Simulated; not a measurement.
# GaN: Se on a N site, part 3 of 4

Aim: put Se on a N site into a supercell of GaN, relax it, and see where its spin, its levels and any extra charge sit.

DFT PBE, scalar-relativistic, plane waves, PAW.

### 5 Energy-resolved densities of the defect cell

The COD entry's cell or inner coordinates are ideal or old and differ from later refinements, so a difference from it is no clean test against experiment.

Input file input.yaml:

```yaml
crystal:
  lattice:
    - [-4.77, 2.753961, 5.166]
    - [4.77, -2.753961, 5.166]
    - [4.77, 8.261882, -5.166]
  atoms:
    - { symbol: Ga, position: [0.7938083615, 0.1255406571, -0.0001469155] }
    - { symbol: Ga, position: [0.3299935566, 0.6643828032, -0.000124086] }
    - { symbol: Ga, position: [0.1678355782, 0.0054603763, 0.1708827535] }
    - { symbol: Ga, position: [0.670479488, 0.4973476347, 0.1669412853] }
    - { symbol: Ga, position: [0.5014434001, 0.8369902937, 0.3365417902] }
    - { symbol: Ga, position: [0.0019276406, 0.3342079301, 0.3346681832] }
    - { symbol: Ga, position: [0.83422106, 0.6667943069, 0.4993769869] }
    - { symbol: Ga, position: [0.3347154772, 0.1673040923, 0.5003274294] }
    - { symbol: Ga, position: [0.1648001143, 0.5003126459, 0.6631988046] }
    - { symbol: Ga, position: [0.6671269034, -0.0006136657, 0.6650459901] }
    - { symbol: Ga, position: [0.5034039535, 0.3302440685, 0.8327908082] }
    - { symbol: Ga, position: [-0.0031600876, 0.8344371312, 0.8287999468] }
    - { symbol: Ga, position: [0.4048188089, 0.0801770115, -0.0001518406] }
    - { symbol: Ga, position: [0.896180235, 0.6326188574, -0.0001490458], spin: 0.01 }
    - { symbol: Ga, position: [0.7428011357, 0.9145566705, 0.1707965056] }
    - { symbol: Ga, position: [0.2915611192, 0.4300610271, 0.1970807885] }
    - { symbol: Ga, position: [0.0858258802, 0.7500735864, 0.3338226031] }
    - { symbol: Ga, position: [0.5907440456, 0.2504281372, 0.3382116069] }
    - { symbol: Ga, position: [0.4228105185, 0.5844028267, 0.5047915936] }
    - { symbol: Ga, position: [0.9179273641, 0.0794726573, 0.4949408987] }
    - { symbol: Ga, position: [0.7518638229, 0.4160863422, 0.6658724256] }
    - { symbol: Ga, position: [0.2523908998, 0.9120893685, 0.6614749935] }
    - { symbol: Ga, position: [0.0943561179, 0.2328707659, 0.8026435075] }
    - { symbol: Ga, position: [0.5719131641, 0.7435893153, 0.8289353188] }
    - { symbol: Se, position: [0.0165149998, 0.3551100212, -0.0001357292] }
    - { symbol: "N", position: [0.5193301353, 0.8553929649, -0.0001499948], spin: 0.01 }
    - { symbol: "N", position: [0.3620339269, 0.1872394398, 0.1731040984] }
    - { symbol: "N", position: [0.8534327843, 0.6919860519, 0.1716097453], spin: 0.01 }
    - { symbol: "N", position: [0.6875666428, 0.0222607521, 0.3357411881] }
    - { symbol: "N", position: [0.1932818801, 0.5258142704, 0.3413278451] }
    - { symbol: "N", position: [0.0223409287, 0.8536887473, 0.4987100868] }
    - { symbol: "N", position: [0.5234929204, 0.3548576737, 0.5009851687] }
    - { symbol: "N", position: [0.3517142051, 0.6864200187, 0.6640187914] }
    - { symbol: "N", position: [0.8518346468, 0.1843357451, 0.6583901933] }
    - { symbol: "N", position: [0.6816967483, 0.5201716228, 0.8280831042], spin: 0.01 }
    - { symbol: "N", position: [0.1888089207, 0.014011481, 0.8265767842] }
    - { symbol: "N", position: [0.5925551604, 0.2680979633, -0.0001233485] }
    - { symbol: "N", position: [0.1085828541, 0.7851127448, -0.0001661577], spin: 0.01 }
    - { symbol: "N", position: [0.9356426452, 0.1004298509, 0.1725951961], spin: 0.01 }
    - { symbol: "N", position: [0.4479031274, 0.611430747, 0.1699581081] }
    - { symbol: "N", position: [0.2722946543, 0.9383920813, 0.3339692307] }
    - { symbol: "N", position: [0.7740044841, 0.4382128155, 0.3340258495] }
    - { symbol: "N", position: [0.6065289147, 0.7708262189, 0.5000072124] }
    - { symbol: "N", position: [0.1064011155, 0.2707058027, 0.4997108217] }
    - { symbol: "N", position: [0.9381908135, 0.6042552379, 0.665741856] }
    - { symbol: "N", position: [0.4398499219, 0.1040627405, 0.6656773696] }
    - { symbol: "N", position: [0.2778220762, 0.4413571601, 0.8297824709] }
    - { symbol: "N", position: [0.7629303328, 0.9276674705, 0.8271182174], spin: 0.01 }
magnetization:
  spin_polarized: true
basis:
  ecutwfc: 420
  fft_grid_basis: typed
kpoints:
  mp_grid: { grid: [2, 2, 2] }
hamiltonian:
  xc: pbe
  pseudopotentials: { kind: paw }
scf:
  occupations: { method: gaussian, width: 0.05 }
  n_extra_bands: 18
output:
  forces: true
  stress: false
  eigenvalues: true
  bader: false
  write_density: false
  volumetric_format: npy
  populations: true
  band_densities:
    - { e_range: [-0.25, 0.25] }
    - { e_range: [-1.2, 0.0] }
    - { e_range: [0.0, 1.2] }
  dos:
    e_range: [-30, 8]
    de: 0.02
    method: { smearing: { sigma: 0.03, scheme: gaussian } }
    projected: { site_lists: { Ga: [Ga], "N": ["N"], Se: [Se] } }
checkpoint:
  read: start.run
  write: ck
  compress: false
  write_wavefunctions: false
  write_every: 100000
```

The run is started by

```
$ dft run input.yaml --threads 8 --pin off --max-ram 16384MiB --backend cpu --events-out ev --progress --plain --runs-dir out
```

The program printed (excerpt; [...] marks lines left out):

```text
Warning: the band count 240 (scf.n_extra_bands) hosts the net moment |M| = 0.0700 μB (N_el = 443) but caps the reachable moment at 2·n_bands − N_el = 37.0000 μB, below the 270 bands that the automatic rule leaves for it — a moment growing past the seed, or the majority channel's smearing [...]
Warning: checkpoint.read: spin seed differs: saved 817bcf967efe…, current 1d154e23f3ce…; the loaded state replaces the seed-built initial guess (but the starting_ns of a DFT+U solve that opens without the state's occupation matrices), so the run may converge into the producing seed's [...]
Warning: RAYON_NUM_THREADS=8 ignored (pool sized by the plan → 8); use --threads N
[...]
    36      N      5.7425     0.0028
    37      N      5.7415     0.0095
    38      N      5.7449     0.0098
    39      N      5.7428     0.0036
    40      N      5.7422     0.0009
    41      N      5.7423     0.0034
    42      N      5.7431     0.0010
    43      N      5.7431     0.0010
    44      N      5.7422     0.0009
    45      N      5.7423     0.0034
    46      N      5.7428     0.0036
    47      N      5.7449     0.0098
  spilling = 0.002098 (of n_electrons = 443.000000)
--- Band densities, each state counted as filled ---
  window                                       electrons  max residual (eV)  cut levels
  e_range: [-0.25, 0.25]             1.125000 + 1.000000             7.2e-7           0
  e_range: [-1.2, 0]                 0.500000 + 0.250000             1.2e-6           0
  e_range: [0, 1.2]                  6.875000 + 7.125000             9.1e-7           0
```

Wall time 3.3 min (8 threads of Arm Neoverse N1, shared host); peak memory 6.8 GiB.

A state near the Fermi level.

- The state is spread through the supercell, as for a shallow or band-like state: about 10 % lies on the atoms within 3.2 Å of the site, which are 10 % of all atoms.
- Its character is N 2s (30 %), Ga 4p (30 %) and N 2p (25 %).
- The perfect supercell's gap is 2.0 eV at this level.

(Continued in part 4 of 4.)
